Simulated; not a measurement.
# C₂H₈Al₂F₂: one molecule under many settings

Aim: run C₂H₈Al₂F₂ under a spread of inputs, and see what each costs and gives.

Program: an electronic-structure code, Gaussian basis. Level of theory: the settings change from run to run. These are calculated values, not measurements.

## 1. The geometry

The geometry comes from an earlier relaxation with PBE0-D4 in a triple-zeta def2 set; it is a stationary point, not always the lowest conformer.

14 atoms, charge 0, spin multiplicity 1.

Atoms are counted from 1 here; the program's logs count them from 0.

Bond lengths: C1–Al2 1.935 Å, C1–H7 1.094 Å, C1–H8 1.094 Å, C1–H9 1.094 Å, Al2–F3 1.832 Å, Al2–F6 1.832 Å, Al2–H10 1.577 Å, F3–Al4 1.832 Å, Al4–C5 1.935 Å, Al4–F6 1.832 Å, Al4–H11 1.577 Å, C5–H12 1.094 Å, C5–H13 1.094 Å, C5–H14 1.094 Å. Angles: Al2–C1–H7 111.3°, Al2–C1–H8 112.0°, Al2–C1–H9 111.3°, H7–C1–H8 107.5°, H7–C1–H9 106.9°, H8–C1–H9 107.5°, C1–Al2–F3 111.0°, C1–Al2–F6 111.0°, C1–Al2–H10 127.7°, F3–Al2–F6 80.4°, F3–Al2–H10 108.3°, F6–Al2–H10 108.4°, Al2–F3–Al4 99.6°, F3–Al4–C5 111.0°, F3–Al4–F6 80.4°, F3–Al4–H11 108.4°, C5–Al4–F6 110.9°, C5–Al4–H11 127.7° and more.

## 2. PBEsol/cc-pVTZ-DK

This run has charge +1, multiplicity 2, atoms shaken by 0.08 Å, high accuracy.

The input, in.yaml:

```yaml
crystal:
  periodic: [false, false, false]
  atoms:
    - {symbol: C, position_ang: [-1.146850, 1.534790, 2.214493]}
    - {symbol: Al, position_ang: [0.165139, 1.151882, 0.760477]}
    - {symbol: F, position_ang: [-0.607228, 0.776162, -0.660239]}
    - {symbol: Al, position_ang: [-0.186860, -1.130240, -0.787783]}
    - {symbol: C, position_ang: [1.031217, -1.435689, -2.331172]}
    - {symbol: F, position_ang: [0.448650, -0.650782, 0.851508]}
    - {symbol: H, position_ang: [-1.643279, 2.299627, 2.016012]}
    - {symbol: H, position_ang: [-2.010025, 0.754000, 2.118320]}
    - {symbol: H, position_ang: [-0.551851, 1.377451, 3.256661]}
    - {symbol: H, position_ang: [1.483611, 1.816714, 0.610281]}
    - {symbol: H, position_ang: [-1.397298, -1.843943, -0.513329]}
    - {symbol: H, position_ang: [1.660779, -2.632023, -1.962571]}
    - {symbol: H, position_ang: [0.687395, -1.518958, -3.101942]}
    - {symbol: H, position_ang: [2.007022, -0.843656, -2.114620]}
basis:
  gaussian: {orbitals: cc-pVTZ-DK}
total_charge: 1
magnetization: {spin_polarized: true, initial_magnetization: 1}
hamiltonian: {xc: {name: PBEsol}}
accuracy: high
```

Started as:

```
dft run in.yaml --threads 4 --pin off --events-out ev --progress --plain --max-ram 11315MiB
```

Standard output:

```text
Functional definition: PBEsol
  name "PBEsol"
  cite "Perdew et al., Phys. Rev. Lett. 100, 136406 (2008) doi:10.1103/PhysRevLett.100.136406"
  cite "Perdew, Burke & Ernzerhof, Phys. Rev. Lett. 77, 3865 (1996) doi:10.1103/PhysRevLett.77.3865"
  parent pbesol
  exchange = pbesol_x
  correlation = pbesol_c
5409 factors; integrals over basis functions are off by at most 4.6e-8 eV
mean field evaluation 1: about -20753.0966 eV, gradient 9.3e1 eV
mean field evaluation 2: about -20646.8003 eV, gradient 1.6e2 eV
mean field evaluation 4: about -20783.1016 eV, gradient 2.8e1 eV
mean field evaluation 8: about -20786.6264 eV, gradient 1.2e1 eV
mean field evaluation 16: about -20788.7062 eV, gradient 1.1e-2 eV
mean field evaluation 32: about -20788.5489 eV, gradient 4.7e-5 eV
mean field -20788.70624244 eV, -763.9708633185 hartree, gradient 2.5e-8 eV, S^2 0.752269; 2 other end points of the search recorded, 0 dependent functions left out
reference -20788.70624804 eV, -763.9708635242 hartree; 32, 31 occupied and 268, 269 virtual orbitals, 5409 factors
Total energy: -20788.70624804 eV, -763.9708635242 hartree
Relativity: scalar
```

Wall time 19 s (4 threads of Intel Xeon 6975P-C, shared host); peak memory 2.8 GiB.

⟨S²⟩ 0.752.

## 3. BHLYP/6-31G

Set apart from the defaults: a point charge of 2.00 e beside it, D3(BJ) dispersion, high accuracy.

The input, in.yaml:

```yaml
crystal:
  periodic: [false, false, false]
  atoms:
    - {symbol: C, position_ang: [-1.133645, 1.497112, 2.171076]}
    - {symbol: Al, position_ang: [0.217400, 1.093914, 0.845519]}
    - {symbol: F, position_ang: [-0.548024, 0.706486, -0.773182]}
    - {symbol: Al, position_ang: [-0.217438, -1.094045, -0.845479]}
    - {symbol: C, position_ang: [1.133714, -1.497132, -2.170985]}
    - {symbol: F, position_ang: [0.548070, -0.706644, 0.773308]}
    - {symbol: H, position_ang: [-1.536298, 2.505726, 2.035197]}
    - {symbol: H, position_ang: [-1.973399, 0.797895, 2.125299]}
    - {symbol: H, position_ang: [-0.722519, 1.453171, 3.184444]}
    - {symbol: H, position_ang: [1.571212, 1.859165, 0.583815]}
    - {symbol: H, position_ang: [-1.571869, -1.858486, -0.584679]}
    - {symbol: H, position_ang: [1.539697, -2.503874, -2.031887]}
    - {symbol: H, position_ang: [0.721847, -1.458098, -3.184151]}
    - {symbol: H, position_ang: [1.971252, -0.795190, -2.128285]}
basis:
  gaussian: {orbitals: 6-31G, point_charges: [{charge: 2.00, position_ang: [4.651, -0.497, -0.237]}]}
hamiltonian: {xc: {name: BHLYP}, dispersion: d3bj}
accuracy: high
output: {forces: true}
```

Same command.

Standard output, shortened:

```text
Functional definition: BHLYP
  name "BHLYP"
  cite "Becke, J. Chem. Phys. 98, 1372 (1993) doi:10.1063/1.464304"
  cite "Becke, Phys. Rev. A 38, 3098 (1988) doi:10.1103/PhysRevA.38.3098"
  cite "Lee, Yang & Parr, Phys. Rev. B 37, 785 (1988) doi:10.1103/PhysRevB.37.785"
[...]
2046 factors; integrals over basis functions are off by at most 6.0e-9 eV
[...]
mean field -20831.95331872 eV, -765.5601640580 hartree, gradient 7.0e-8 eV, S^2 0.000000; 0 other end points of the search recorded, 0 dependent functions left out
[...]
reference -20831.95335418 eV, -765.5601653611 hartree; 32, 32 occupied and 46, 46 virtual orbitals, 2046 factors
Total energy: -20832.35826127 eV, -765.5750454220 hartree
Atom 0 at    -1.133645     1.497112     2.171076 Å, force     0.062427     0.052660     0.195230 eV/Å
Atom 1 at     0.217400     1.093914     0.845519 Å, force    -1.264532     1.495211     1.141627 eV/Å
[...]
Atom 4 at     1.133714    -1.497132    -2.170985 Å, force     0.723672    -0.213051     0.155773 eV/Å
Atom 5 at     0.548070    -0.706644     0.773308 Å, force     1.061258    -0.153295    -0.062452 eV/Å
Atom 6 at    -1.536298     2.505726     2.035197 Å, force     0.065468    -0.209857     0.017871 eV/Å
Atom 7 at    -1.973399     0.797895     2.125299 Å, force     0.177302     0.127912    -0.028578 eV/Å
Atom 8 at    -0.722519     1.453171     3.184444 Å, force    -0.153082     0.025687    -0.142512 eV/Å
Atom 9 at     1.571212     1.859165     0.583815 Å, force     0.737417    -0.383661    -0.245645 eV/Å
Atom 10 at    -1.571869    -1.858486    -0.584679 Å, force     0.220257     0.016528    -0.008566 eV/Å
Atom 11 at     1.539697    -2.503874    -2.031887 Å, force    -0.173485     0.033257    -0.101489 eV/Å
Atom 12 at     0.721847    -1.458098    -3.184151 Å, force     0.112028     0.094190     0.273210 eV/Å
Atom 13 at     1.971252    -0.795190    -2.128285 Å, force     0.213769     0.222402    -0.190838 eV/Å
Dipole moment:    -0.633727    -0.027831     0.062093 e Å
```

It took 2.9 s on 4 threads of Intel Xeon 6975P-C, shared host; peak memory 0.35 GiB.

Largest force 2.396 eV/Å, dipole 3.06 D.

## 4. wB97/6-31G*

in.yaml, as its differences from that of step 3:

```diff
@@ -18,5 +18,4 @@
 basis:
-  gaussian: {orbitals: 6-31G, point_charges: [{charge: 2.00, position_ang: [4.651, -0.497, -0.237]}]}
-hamiltonian: {xc: {name: BHLYP}, dispersion: d3bj}
-accuracy: high
+  gaussian: {orbitals: "6-31G*"}
+hamiltonian: {xc: {name: wB97}}
 output: {forces: true}
```

Launched as before.

Standard output, shortened:

```text
Functional definition: wB97
  name "wB97"
  cite "Chai & Head-Gordon, J. Chem. Phys. 128, 084106 (2008) doi:10.1063/1.2834918"
  cite "Becke, J. Chem. Phys. 107, 8554 (1997) doi:10.1063/1.475007"
[...]
  # The coefficients of nought are those of the uniform gas.
[...]
      + integral(e_c_pw_opposite_spin*poly(b97_u_opposite, 1, cos1, cos2, cos3, cos4))
1358 factors; their error is unknown
474 factors; integrals over basis functions are off by at most 1.2e-5 eV
[...]
mean field -20835.65777751 eV, -765.6963004072 hartree, gradient 1.3e-5 eV, S^2 0.000000; 0 other end points of the search recorded, 0 dependent functions left out
[...]
reference -20835.65776292 eV, -765.6962998713 hartree; 32, 32 occupied and 82, 82 virtual orbitals, 1358 factors
Total energy: -20835.65776292 eV, -765.6962998713 hartree
[...]
Atom 4 at     1.133714    -1.497132    -2.170985 Å, force    -0.075760     0.011452     0.065242 eV/Å
Atom 5 at     0.548070    -0.706644     0.773308 Å, force     0.168621    -0.216866     0.238286 eV/Å
Atom 6 at    -1.536298     2.505726     2.035197 Å, force    -0.072872     0.113059     0.004750 eV/Å
Atom 7 at    -1.973399     0.797895     2.125299 Å, force    -0.121953    -0.070617     0.022009 eV/Å
Atom 8 at    -0.722519     1.453171     3.184444 Å, force     0.017490    -0.004551     0.134348 eV/Å
Atom 9 at     1.571212     1.859165     0.583815 Å, force     0.074257     0.047898    -0.006912 eV/Å
Atom 10 at    -1.571869    -1.858486    -0.584679 Å, force    -0.073484    -0.049020     0.008100 eV/Å
Atom 11 at     1.539697    -2.503874    -2.031887 Å, force     0.074774    -0.116178    -0.004330 eV/Å
Atom 12 at     0.721847    -1.458098    -3.184151 Å, force    -0.019717     0.004397    -0.136650 eV/Å
Atom 13 at     1.971252    -0.795190    -2.128285 Å, force     0.123663     0.072858    -0.021584 eV/Å
Dipole moment:     0.000182    -0.000380     0.000269 e Å
```

It took 2.4 s on 4 threads of Intel Xeon 6975P-C, shared host; peak memory 0.3 GiB.

Largest force 0.364 eV/Å, dipole 0.00 D.

## 5. wB97X-V/cc-pVTZ

This run has charge +1, multiplicity 2, a point charge of 2.00 e beside it.

in.yaml, as its differences from that of step 4:

```diff
@@ -18,4 +18,5 @@
 basis:
-  gaussian: {orbitals: "6-31G*"}
-hamiltonian: {xc: {name: wB97}}
-output: {forces: true}
+  gaussian: {orbitals: cc-pVTZ, point_charges: [{charge: 2.00, position_ang: [5.698, -0.696, 0.089]}]}
+total_charge: 1
+magnetization: {spin_polarized: true, initial_magnetization: 1}
+hamiltonian: {xc: {name: wB97X-V}}
```

Launched as before.

Standard output, shortened:

```text
Functional definition: wB97X-V
  name "wB97X-V"
  cite "Mardirossian & Head-Gordon, Phys. Chem. Chem. Phys. 16, 9904 (2014) doi:10.1039/C3CP54374A"
  cite "Becke, J. Chem. Phys. 107, 8554 (1997) doi:10.1063/1.475007"
  cite "Vydrov & Van Voorhis, J. Chem. Phys. 133, 244103 (2010) doi:10.1063/1.3521275"
[...]
      + integral(e_c_pw_opposite_spin*poly(b97_u_opposite, cos0, cos1)) + vv10(b, c)
1664 factors; their error is unknown
426 factors; integrals over basis functions are off by at most 9.3e-6 eV
[...]
mean field -20822.13505686 eV, -765.1993495895 hartree, gradient 1.6e-5 eV, S^2 0.758968; 2 other end points of the search recorded, 0 dependent functions left out
reference -20822.13505411 eV, -765.1993494884 hartree; 32, 31 occupied and 268, 269 virtual orbitals, 1664 factors
Total energy: -20822.13505411 eV, -765.1993494884 hartree
```

It took 31 s on 4 threads of Intel Xeon 6975P-C, shared host; peak memory 2.2 GiB.

⟨S²⟩ 0.759.

## 6. BLYP/x2c-TZVPPall

This run has D3(BJ) with three-body dispersion.

in.yaml, as its differences from that of step 5:

```diff
@@ -18,5 +18,3 @@
 basis:
-  gaussian: {orbitals: cc-pVTZ, point_charges: [{charge: 2.00, position_ang: [5.698, -0.696, 0.089]}]}
-total_charge: 1
-magnetization: {spin_polarized: true, initial_magnetization: 1}
-hamiltonian: {xc: {name: wB97X-V}}
+  gaussian: {orbitals: x2c-TZVPPall}
+hamiltonian: {xc: {name: BLYP}, dispersion: d3bjatm}
```

Launched as before.

Standard output:

```text
Functional definition: BLYP
  name "BLYP"
  cite "Becke, Phys. Rev. A 38, 3098 (1988) doi:10.1103/PhysRevA.38.3098"
  cite "Lee, Yang & Parr, Phys. Rev. B 37, 785 (1988) doi:10.1103/PhysRevB.37.785"
  parameter beta = 0.0042
  parameter a = 0.04918
  parameter b = 0.132
  parameter c = 0.2533
  parameter d = 0.349
  exchange = b88_x(beta = beta)
  correlation = lyp_c(a = a, b = b, c = c, d = d)
1678 factors; their error is unknown
mean field evaluation 1: about -20846.2177 eV, gradient 1.1e2 eV
mean field evaluation 2: about -20807.9994 eV, gradient 1.5e2 eV
mean field evaluation 4: about -20869.5685 eV, gradient 1.2e1 eV
mean field evaluation 8: about -20869.8332 eV, gradient 1.6e-1 eV
mean field evaluation 16: about -20869.8064 eV, gradient 4.0e-4 eV
mean field -20869.80638418 eV, -766.9512385557 hartree, gradient 5.3e-5 eV, S^2 0.000000; 0 other end points of the search recorded, 0 dependent functions left out
reference -20869.80686646 eV, -766.9512562791 hartree; 32, 32 occupied and 288, 288 virtual orbitals, 1678 factors
Total energy: -20870.38913793 eV, -766.9726543610 hartree
Relativity: scalar
```

Run time: 2.1 s. Hardware: 4 threads of Intel Xeon 6975P-C, shared host; peak memory 0.5 GiB.

[end of part 1 of 2]
